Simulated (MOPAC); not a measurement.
# C8H18 (2,2,4-trimethylpentane) at PM6-DH2X, part 2 of 2

MOPAC 23.2.5.

**3. The doublet cation: a geometry optimisation at PM6-DH2X**

mol.mop

```
CHARGE=1 DOUBLET CYCLES=300 DISP GNORM=0.05 UHF PM6-DH2X AUX(PRECISION=6) THREADS=1
C8H18

C     -1.058287 +1    -1.473909 +1    -1.658691 +1
C      0.079677 +1    -1.255482 +1    -0.651371 +1
C      0.631338 +1    -2.608755 +1    -0.177738 +1
C     -0.387818 +1    -0.404835 +1     0.550128 +1
C      0.082046 +1     1.073946 +1     0.522041 +1
C     -0.459461 +1     1.798991 +1    -0.723923 +1
C     -0.462603 +1     1.776965 +1     1.784894 +1
C      1.621289 +1     1.144761 +1     0.533765 +1
H     -1.473857 +1    -0.520904 +1    -2.002516 +1
H     -1.879838 +1    -2.050976 +1    -1.221634 +1
H     -0.708840 +1    -2.019707 +1    -2.540755 +1
H      0.909374 +1    -0.715609 +1    -1.176683 +1
H      1.484299 +1    -2.476248 +1     0.495801 +1
H     -0.126707 +1    -3.190038 +1     0.357411 +1
H      0.971064 +1    -3.216461 +1    -1.022677 +1
H     -1.490744 +1    -0.431854 +1     0.622273 +1
H     -0.032355 +1    -0.863580 +1     1.492515 +1
H     -1.551354 +1     1.746753 +1    -0.772530 +1
H     -0.180066 +1     2.856925 +1    -0.722875 +1
H     -0.067514 +1     1.359396 +1    -1.646668 +1
H     -1.556143 +1     1.761499 +1     1.813150 +1
H     -0.150461 +1     2.825274 +1     1.821023 +1
H     -0.101315 +1     1.298387 +1     2.699877 +1
H      1.975011 +1     2.179616 +1     0.520288 +1
H      2.037122 +1     0.664387 +1     1.424427 +1
H      2.048121 +1     0.638284 +1    -0.339746 +1
```

Command:

```sh
$ mopac mol.mop
```

mol.out:

```text
MOPAC v23.2.5
PM6-DH2X CALCULATION RESULTS

 *  PM6-DH2X   - CORRECT DISPERSION, HALOGEN AND HYDROGEN BOND TERMS USING PM6-DH2X
 *  DOUBLET    - SPIN STATE DEFINED AS A DOUBLET
 *  UHF        - UNRESTRICTED HARTREE-FOCK CALCULATION
 *
 *
 *
 *                 CHARGE ON SYSTEM = +1
 *
 *
 *
 *  THREADS=1  - MULTI-THREADING NOT USED
 *  CYCLES=    - DO A MAXIMUM OF 300 STEPS
 *  GNORM      - EXIT WHEN GRADIENT NORM DROPS BELOW 0.050
 *  AUX        - OUTPUT AUXILIARY INFORMATION
 *  DISP       - PRINT DISPERSION AND HYDROGEN BOND ENERGIES
CHARGE=1 DOUBLET CYCLES=300 DISP GNORM=0.05 UHF PM6-DH2X AUX(PRECISION=6) THREADS=1
 C8H18

   ATOM   CHEMICAL          X               Y               Z
  NUMBER   SYMBOL      (ANGSTROMS)     (ANGSTROMS)     (ANGSTROMS)

     1       C         -1.05828700  *  -1.47390900  *  -1.65869100  *
     2       C          0.07967700  *  -1.25548200  *  -0.65137100  *
     3       C          0.63133800  *  -2.60875500  *  -0.17773800  *
     4       C         -0.38781800  *  -0.40483500  *   0.55012800  *
     5       C          0.08204600  *   1.07394600  *   0.52204100  *
     6       C         -0.45946100  *   1.79899100  *  -0.72392300  *
     7       C         -0.46260300  *   1.77696500  *   1.78489400  *
     8       C          1.62128900  *   1.14476100  *   0.53376500  *
     9       H         -1.47385700  *  -0.52090400  *  -2.00251600  *
    10       H         -1.87983800  *  -2.05097600  *  -1.22163400  *
    11       H         -0.70884000  *  -2.01970700  *  -2.54075500  *
    12       H          0.90937400  *  -0.71560900  *  -1.17668300  *
    13       H          1.48429900  *  -2.47624800  *   0.49580100  *
    14       H         -0.12670700  *  -3.19003800  *   0.35741100  *
    15       H          0.97106400  *  -3.21646100  *  -1.02267700  *
    16       H         -1.49074400  *  -0.43185400  *   0.62227300  *
    17       H         -0.03235500  *  -0.86358000  *   1.49251500  *
    18       H         -1.55135400  *   1.74675300  *  -0.77253000  *
    19       H         -0.18006600  *   2.85692500  *  -0.72287500  *
    20       H         -0.06751400  *   1.35939600  *  -1.64666800  *
    21       H         -1.55614300  *   1.76149900  *   1.81315000  *
    22       H         -0.15046100  *   2.82527400  *   1.82102300  *
    23       H         -0.10131500  *   1.29838700  *   2.69987700  *
    24       H          1.97501100  *   2.17961600  *   0.52028800  *
    25       H          2.03712200  *   0.66438700  *   1.42442700  *
    26       H          2.04812100  *   0.63828400  *  -0.33974600  *

          CARTESIAN COORDINATES

    NO.       ATOM           X           Y           Z

     1         C         -1.0583     -1.4739     -1.6587
     2         C          0.0797     -1.2555     -0.6514
     3         C          0.6313     -2.6088     -0.1777
     4         C         -0.3878     -0.4048      0.5501
     5         C          0.0820      1.0739      0.5220
     6         C         -0.4595      1.7990     -0.7239
     7         C         -0.4626      1.7770      1.7849
     8         C          1.6213      1.1448      0.5338
     9         H         -1.4739     -0.5209     -2.0025
    10         H         -1.8798     -2.0510     -1.2216
    11         H         -0.7088     -2.0197     -2.5408
    12         H          0.9094     -0.7156     -1.1767
    13         H          1.4843     -2.4762      0.4958
    14         H         -0.1267     -3.1900      0.3574
    15         H          0.9711     -3.2165     -1.0227
    16         H         -1.4907     -0.4319      0.6223
    17         H         -0.0324     -0.8636      1.4925
    18         H         -1.5514      1.7468     -0.7725
    19         H         -0.1801      2.8569     -0.7229
    20         H         -0.0675      1.3594     -1.6467
    21         H         -1.5561      1.7615      1.8132
    22         H         -0.1505      2.8253      1.8210
    23         H         -0.1013      1.2984      2.6999
    24         H          1.9750      2.1796      0.5203
    25         H          2.0371      0.6644      1.4244
    26         H          2.0481      0.6383     -0.3397

           Empirical Formula: C8 H18  =    26 atoms

      MOLECULAR POINT GROUP   :   C1

 DOUBLET STATE CALCULATION

          UHF CALCULATION, NO. OF ALPHA ELECTRONS =   25
                           NO. OF BETA  ELECTRONS =   24

          Geometry optimization using EF

          DIAGONAL MATRIX USED AS START HESSIAN

 CYCLE:     1 TIME:   1.121 TIME LEFT:  2.00D  GRAD.:   173.468 HEAT:  187.6738
 CYCLE:     2 TIME:   0.016 TIME LEFT:  2.00D  GRAD.:   101.915 HEAT:  172.6525
 CYCLE:     3 TIME:   0.020 TIME LEFT:  2.00D  GRAD.:   112.637 HEAT:  171.4743
 CYCLE:     4 TIME:   0.012 TIME LEFT:  2.00D  GRAD.:   114.767 HEAT:  171.4416
 CYCLE:     5 TIME:   0.012 TIME LEFT:  2.00D  GRAD.:   100.453 HEAT:  169.7488
 CYCLE:     6 TIME:   0.012 TIME LEFT:  2.00D  GRAD.:   108.039 HEAT:  169.6600
 CYCLE:     7 TIME:   0.008 TIME LEFT:  2.00D  GRAD.:   113.054 HEAT:  169.5904
 CYCLE:     8 TIME:   0.012 TIME LEFT:  2.00D  GRAD.:   106.248 HEAT:  169.1260
 CYCLE:     9 TIME:   0.012 TIME LEFT:  2.00D  GRAD.:    82.150 HEAT:  167.2224
 CYCLE:    10 TIME:   0.016 TIME LEFT:  2.00D  GRAD.:    35.698 HEAT:  164.8023
[... 237 lines of further cycles ...]
 CYCLE:   248 TIME:   0.012 TIME LEFT:  2.00D  GRAD.:     0.143 HEAT:  156.8798
 CYCLE:   249 TIME:   0.008 TIME LEFT:  2.00D  GRAD.:     0.569 HEAT:  156.8808
 CYCLE:   250 TIME:   0.012 TIME LEFT:  2.00D  GRAD.:     0.155 HEAT:  156.8801
 CYCLE:   251 TIME:   0.012 TIME LEFT:  2.00D  GRAD.:     1.295 HEAT:  156.8811
 CYCLE:   252 TIME:   0.008 TIME LEFT:  2.00D  GRAD.:     0.203 HEAT:  156.8801
 CYCLE:   253 TIME:   0.008 TIME LEFT:  2.00D  GRAD.:     0.090 HEAT:  156.8801
 CYCLE:   254 TIME:   0.012 TIME LEFT:  2.00D  GRAD.:     1.103 HEAT:  156.8812
 CYCLE:   255 TIME:   0.012 TIME LEFT:  2.00D  GRAD.:     0.189 HEAT:  156.8800
 CYCLE:   256 TIME:   0.012 TIME LEFT:  2.00D  GRAD.:     0.343 HEAT:  156.8803
 CYCLE:   257 TIME:   0.008 TIME LEFT:  2.00D  GRAD.:     0.063 HEAT:  156.8800

 HEAT OF FORMATION IS ESSENTIALLY STATIONARY

 -------------------------------------------------------------------------------
 CHARGE=1 DOUBLET CYCLES=300 DISP GNORM=0.05 UHF PM6-DH2X AUX(PRECISION=6) THREADS=1
 C8H18

     GEOMETRY OPTIMISED USING EIGENVECTOR FOLLOWING (EF).
     SCF FIELD WAS ACHIEVED

                              PM6-DH2X CALCULATION

          FINAL HEAT OF FORMATION =        156.87996 KCAL/MOL =     656.38577 KJ/MOL

          TOTAL ENERGY            =     -28066.59566 KCAL/MOL = ELECTRONIC ENERGY + CORE-CORE REPULSION
          ENERGY OF ATOMS         =      28226.34660 KCAL/MOL
                              SUM =        159.75094 KCAL/MOL
          DISPERSION ENERGY       =         -2.87097 KCAL/MOL
                              SUM =        156.87996 KCAL/MOL = FINAL HEAT OF FORMATION

          TOTAL ENERGY            =      -1217.08278 EV
          ELECTRONIC ENERGY       =      -6763.14603 EV
          CORE-CORE REPULSION     =       5546.06325 EV
          COSMO AREA              =        191.36 SQUARE ANGSTROMS
          COSMO VOLUME            =        200.10 CUBIC ANGSTROMS

          GRADIENT NORM           =          0.06296          =       0.01235 PER ATOM
          IONIZATION POTENTIAL    =         13.021106 EV
          ALPHA SOMO LUMO (EV)    =        -13.021 -6.052
          BETA  SOMO LUMO (EV)    =        -14.741 -6.051
          NO. OF ALPHA ELECTRONS  =         25
          NO. OF BETA  ELECTRONS  =         24
          MOLECULAR WEIGHT        =        114.2302         POINT GROUP:  C1

          MOLECULAR DIMENSIONS (Angstroms)

            Atom       Atom       Distance
            H    19    H    14     7.37945
            H    22    H    11     5.32056
            H    16    H    24     4.05566

          SCF CALCULATIONS        =        273

          WALL-CLOCK TIME         =      3.820 SECONDS
          COMPUTATION TIME        =      3.822 SECONDS

   ATOM   CHEMICAL          X               Y               Z
  NUMBER   SYMBOL      (ANGSTROMS)     (ANGSTROMS)     (ANGSTROMS)

     1       C         -0.64282963  *  -1.36976478  *  -1.63411748  *
     2       C          0.10491887  *  -1.66936230  *  -0.33160169  *
     3       C          0.55494328  *  -3.13458943  *  -0.27751951  *
     4       C         -0.69765789  *  -1.33999668  *   0.86884882  *
     5       C          0.19191295  *   1.94761769  *   0.42029533  *
     6       C         -0.59016516  *   2.41717417  *  -0.71239961  *
     7       C         -0.37182775  *   2.00962714  *   1.75881772  *
     8       C          1.51056011  *   1.39803416  *   0.21267100  *
     9       H         -0.99832848  *  -0.34054984  *  -1.69505832  *
    10       H         -1.52401179  *  -2.02111417  *  -1.74338538  *
    11       H         -0.01608935  *  -1.56671284  *  -2.51393672  *
    12       H          1.04738826  *  -1.02497970  *  -0.31045830  *
    13       H          1.15864109  *  -3.35125257  *   0.61138091  *
    14       H         -0.30367484  *  -3.82064113  *  -0.25577913  *
    15       H          1.15312204  *  -3.40673537  *  -1.15623929  *
    16       H         -1.72789955  *  -1.06527508  *   0.79299090  *
    17       H         -0.30896332  *  -1.53281354  *   1.84719368  *
    18       H         -1.65932296  *   2.10330162  *  -0.68972798  *
    19       H         -0.66812996  *   3.53373398  *  -0.74218307  *
    20       H         -0.20354352  *   2.13695509  *  -1.71378725  *
    21       H         -1.32014401  *   2.57512594  *   1.85971785  *
    22       H          0.31836393  *   2.42373584  *   2.52936531  *
    23       H         -0.60029226  *   0.99036573  *   2.16754456  *
    24       H          2.08440202  *   1.82336542  *  -0.63728742  *
    25       H          2.18795302  *   1.39284331  *   1.08927398  *
    26       H          1.43912367  *   0.28101060  *  -0.07352428  *

                             CARTESIAN COORDINATES

   1    C       -0.642829627    -1.369764781    -1.634117476
   2    C        0.104918865    -1.669362298    -0.331601687
   3    C        0.554943282    -3.134589425    -0.277519510
   4    C       -0.697657886    -1.339996683     0.868848825
   5    C        0.191912951     1.947617694     0.420295330
   6    C       -0.590165159     2.417174174    -0.712399612
   7    C       -0.371827747     2.009627143     1.758817722
   8    C        1.510560113     1.398034159     0.212670999
   9    H       -0.998328478    -0.340549843    -1.695058322
  10    H       -1.524011794    -2.021114168    -1.743385376
  11    H       -0.016089353    -1.566712844    -2.513936720
  12    H        1.047388257    -1.024979702    -0.310458296
  13    H        1.158641094    -3.351252574     0.611380912
  14    H       -0.303674838    -3.820641130    -0.255779131
  15    H        1.153122036    -3.406735372    -1.156239294
  16    H       -1.727899554    -1.065275082     0.792990896
  17    H       -0.308963321    -1.532813545     1.847193680
  18    H       -1.659322964     2.103301618    -0.689727984
  19    H       -0.668129962     3.533733983    -0.742183070
  20    H       -0.203543523     2.136955093    -1.713787246
  21    H       -1.320144006     2.575125939     1.859717847
  22    H        0.318363928     2.423735835     2.529365314
  23    H       -0.600292262     0.990365734     2.167544562
  24    H        2.084402024     1.823365424    -0.637287420
  25    H        2.187953023     1.392843309     1.089273979
  26    H        1.439123670     0.281010596    -0.073524276

           Empirical Formula: C8 H18  =    26 atoms

      MOLECULAR POINT GROUP   :   C1

          ALPHA EIGENVALUES
 -34.95226 -31.97243 -30.19900 -30.11704 -27.33556 -26.72143 -24.69033 -23.03971
 -21.00364 -20.96246 -20.86661 -19.35699 -18.62413 -18.46777 -18.29807 -18.25248
 -18.20259 -18.13576 -17.88252 -16.42479 -16.11383 -15.72116 -15.26503 -14.87267
 -13.02111  -6.05161  -2.01242  -1.60869  -1.54596  -0.38727   0.02766   0.16014
   0.35149   0.38587   0.43473   0.82419   0.87750   1.12139   1.32748   1.41905
   1.42118   2.27270   2.55795   2.73871   2.75504   2.93316   3.06475   3.13046
   3.70773   4.06943

           BETA EIGENVALUES
 -34.94976 -31.89068 -30.19800 -30.11192 -27.31394 -26.45198 -24.68182 -22.90246
 -21.00253 -20.95638 -20.84511 -19.23917 -18.61351 -18.36869 -18.28592 -18.21598
 -18.16694 -18.08137 -17.79646 -16.34593 -16.04972 -15.45182 -15.20167 -14.74089
  -6.05093  -2.83097  -2.01165  -1.60770  -1.54495  -0.37127   0.03079   0.16333
   0.35195   0.38690   0.43496   0.81932   1.07285   1.14553   1.35019   1.42198
   1.58228   2.34358   2.56161   2.76270   2.96178   3.07601   3.09672   3.20438
   3.70970   4.07798

              NET ATOMIC CHARGES AND DIPOLE CONTRIBUTIONS

  ATOM NO.   TYPE          CHARGE      No. of ELECS.   s-Pop       p-Pop
    1          C          -0.513651        4.5137     1.08963     3.42402
    2          C           0.049932        3.9501     1.06819     2.88188
    3          C          -0.491642        4.4916     1.08814     3.40350
    4          C          -0.383850        4.3838     1.16828     3.21557
    5          C           0.750426        3.2496     1.13725     2.11232
    6          C          -0.685260        4.6853     1.10313     3.58213
    7          C          -0.688735        4.6887     1.10318     3.58555
    8          C          -0.711764        4.7118     1.10955     3.60222
    9          H           0.133202        0.8668     0.86680
   10          H           0.180159        0.8198     0.81984
   11          H           0.168693        0.8313     0.83131
   12          H           0.078221        0.9218     0.92178
   13          H           0.161721        0.8383     0.83828
   14          H           0.174478        0.8255     0.82552
   15          H           0.167387        0.8326     0.83261
   16          H           0.152323        0.8477     0.84768
   17          H           0.150630        0.8494     0.84937
   18          H           0.252726        0.7473     0.74727
   19          H           0.266109        0.7339     0.73389
   20          H           0.239072        0.7609     0.76093
   21          H           0.238487        0.7615     0.76151
   22          H           0.254398        0.7456     0.74560
   23          H           0.269443        0.7306     0.73056
   24          H           0.250004        0.7500     0.75000
   25          H           0.243553        0.7564     0.75645
   26          H           0.293935        0.7061     0.70606
 DIPOLE           X         Y         Z       TOTAL
 POINT-CHG.     0.854     7.273     1.371     7.451
 HYBRID        -0.145    -0.109     0.023     0.183
 SUM            0.709     7.164     1.395     7.333

          ATOMIC ORBITAL ELECTRON POPULATIONS

     Atom    s        px        py        pz
    1  C   1.08963   1.17292   1.16247   1.08862
    2  C   1.06819   0.97670   0.97927   0.92590
    3  C   1.08814   1.18142   1.03466   1.18743
    4  C   1.16828   1.10786   1.02802   1.07968
    5  C   1.13725   0.81364   0.41273   0.88595
    6  C   1.10313   1.20728   1.22733   1.14752
    7  C   1.10318   1.24089   1.25334   1.09132
    8  C   1.10955   1.09790   1.23246   1.27186
    9  H   0.86680
   10  H   0.81984
   11  H   0.83131
   12  H   0.92178
   13  H   0.83828
   14  H   0.82552
   15  H   0.83261
   16  H   0.84768
   17  H   0.84937
   18  H   0.74727
   19  H   0.73389
   20  H   0.76093
   21  H   0.76151
   22  H   0.74560
   23  H   0.73056
   24  H   0.75000
   25  H   0.75645
   26  H   0.70606

                    (SZ)    =    0.500000
                    (S**2)  =    0.754671

          ATOMIC ORBITAL SPIN POPULATIONS

    Atom   Total    s     px     py     pz
         Atomic
    1  C  0.0035  0.001  0.001  0.000  0.002
    2  C -0.0619 -0.008 -0.021 -0.014 -0.020
    3  C  0.0395  0.007  0.006  0.025  0.001
    4  C  1.0565  0.029  0.128  0.859  0.040
    5  C  0.0008  0.000  0.000  0.001 -0.000
    6  C  0.0000 -0.000 -0.000  0.000 -0.000
    7  C  0.0020  0.000  0.000  0.002  0.000
    8  C  0.0010  0.000  0.000  0.001  0.000
    9  H -0.0004 -0.000
   10  H -0.0005 -0.000
   11  H -0.0009 -0.001
   12  H  0.0288  0.029
   13  H -0.0014 -0.001
   14  H -0.0018 -0.002
   15  H  0.0001  0.000
   16  H -0.0323 -0.032
   17  H -0.0325 -0.032
   18  H  0.0000  0.000
   19  H  0.0001  0.000
   20  H -0.0000 -0.000
   21  H -0.0000 -0.000
   22  H  0.0001  0.000
   23  H -0.0005 -0.000
   24  H -0.0000 -0.000
   25  H -0.0001 -0.000
   26  H -0.0003 -0.000

 *                    *
 * JOB ENDED NORMALLY *
 *                    *

 TOTAL JOB TIME:             3.82 SECONDS

 == MOPAC DONE ==
```

It took 4.2 s on 1 thread of Arm Neoverse N1, shared host.

Steps, from the record of the run:

| step | energy from the first frame kept (eV) | largest force (eV/Å) |
| --- | --- | --- |
| 0 | 0.0000 | 5.4271 |
| 11 | -1.0239 | 0.4634 |
| 22 | -1.1516 | 0.1691 |
| 33 | -1.2170 | 0.0881 |
| 44 | -1.2305 | 0.1226 |
| 55 | -1.2655 | 0.0926 |
| 66 | -1.2831 | 0.0916 |
| 77 | -1.3040 | 0.0467 |
| 88 | -1.3089 | 0.0378 |
| 99 | -1.3224 | 0.0247 |
| 110 | -1.3290 | 0.0377 |
| 121 | -1.3334 | 0.0069 |
| 132 | -1.3339 | 0.0177 |
| 143 | -1.3346 | 0.0096 |
| 154 | -1.3348 | 0.0046 |
| 165 | -1.3349 | 0.0077 |
| 176 | -1.3349 | 0.0031 |
| 187 | -1.3350 | 0.0045 |
| 198 | -1.3352 | 0.0102 |
| 209 | -1.3352 | 0.0018 |
| 220 | -1.3352 | 0.0022 |
| 231 | -1.3353 | 0.0133 |
| 242 | -1.3354 | 0.0013 |
| 253 | -1.3353 | 0.0197 |
| 256 | -1.3353 | 0.0011 |

After the run. Some bond lengths: C1–C2 1.531 Å, C2–C3 1.534 Å, C2–C4 1.481 Å, C5–C6 1.454 Å, C5–C7 1.454 Å, C5–C8 1.444 Å, C1–H9 1.091 Å, C1–H10 1.101 Å, C1–H11 1.098 Å, C2–H12 1.142 Å, C3–H13 1.096 Å, C3–H14 1.099 Å, C3–H15 1.097 Å, C4–H16 1.069 Å, C4–H17 1.070 Å, C6–H18 1.115 Å. Some angles: C1–C2–C3 111.1°, C1–C2–C4 112.4°, C3–C2–C4 110.1°, C6–C5–C7 119.7°, C6–C5–C8 120.1°, C7–C5–C8 120.2°, C1–C2–H12 108.0°, C3–C2–H12 107.2°, C4–C2–H12 107.9°, C2–C1–H9 113.0°.

**4. Summary of results**

This closing draws on all 2 parts.

At PM6-DH2X:

| quantity | value |
| --- | --- |
| run 1, PM6-DH2X: total energy at the end | -45.05830 Eh |
| run 1, PM6-DH2X: dipole moment | 0.06 D |
| run 1, PM6-DH2X: HOMO energy | -10.79 eV |
| run 1, PM6-DH2X: LUMO energy | 4.20 eV |
| run 1, PM6-DH2X: HOMO–LUMO gap | 14.99 eV |
| run 1, PM6-DH2X: dispersion energy | -10.26 kJ/mol |
| run 1, PM6-DH2X: heat of formation | -50.6 kcal/mol |
| doublet cation: total energy at the end | -44.72697 Eh |
| doublet cation: HOMO energy (over α and β) | -13.02 eV |
| doublet cation: LUMO energy (over α and β) | -6.05 eV |
| doublet cation: dispersion energy | -12.01 kJ/mol |
| doublet cation: heat of formation | 156.9 kcal/mol |
| doublet cation: ⟨S²⟩ | 0.755 |
| adiabatic ionisation energy (to the doublet cation, no zero-point term) | 8.998 eV |

What this shows: The adiabatic ionisation energy (to the doublet cation, no zero-point term) is 9.00 eV (207 kcal/mol). The second species lost a bond as it relaxed, so this leads to another structure. The optimisation (run 1, PM6-DH2X) took 177 steps and changed the energy by -0.199 eV. The measured heat of formation at 298 K is -53.5 kcal/mol (Active Thermochemical Tables); the method is off by +2.9 kcal/mol. The optimisation (doublet cation) took 256 steps and changed the energy by -1.335 eV. Bonds broke or formed on the way.
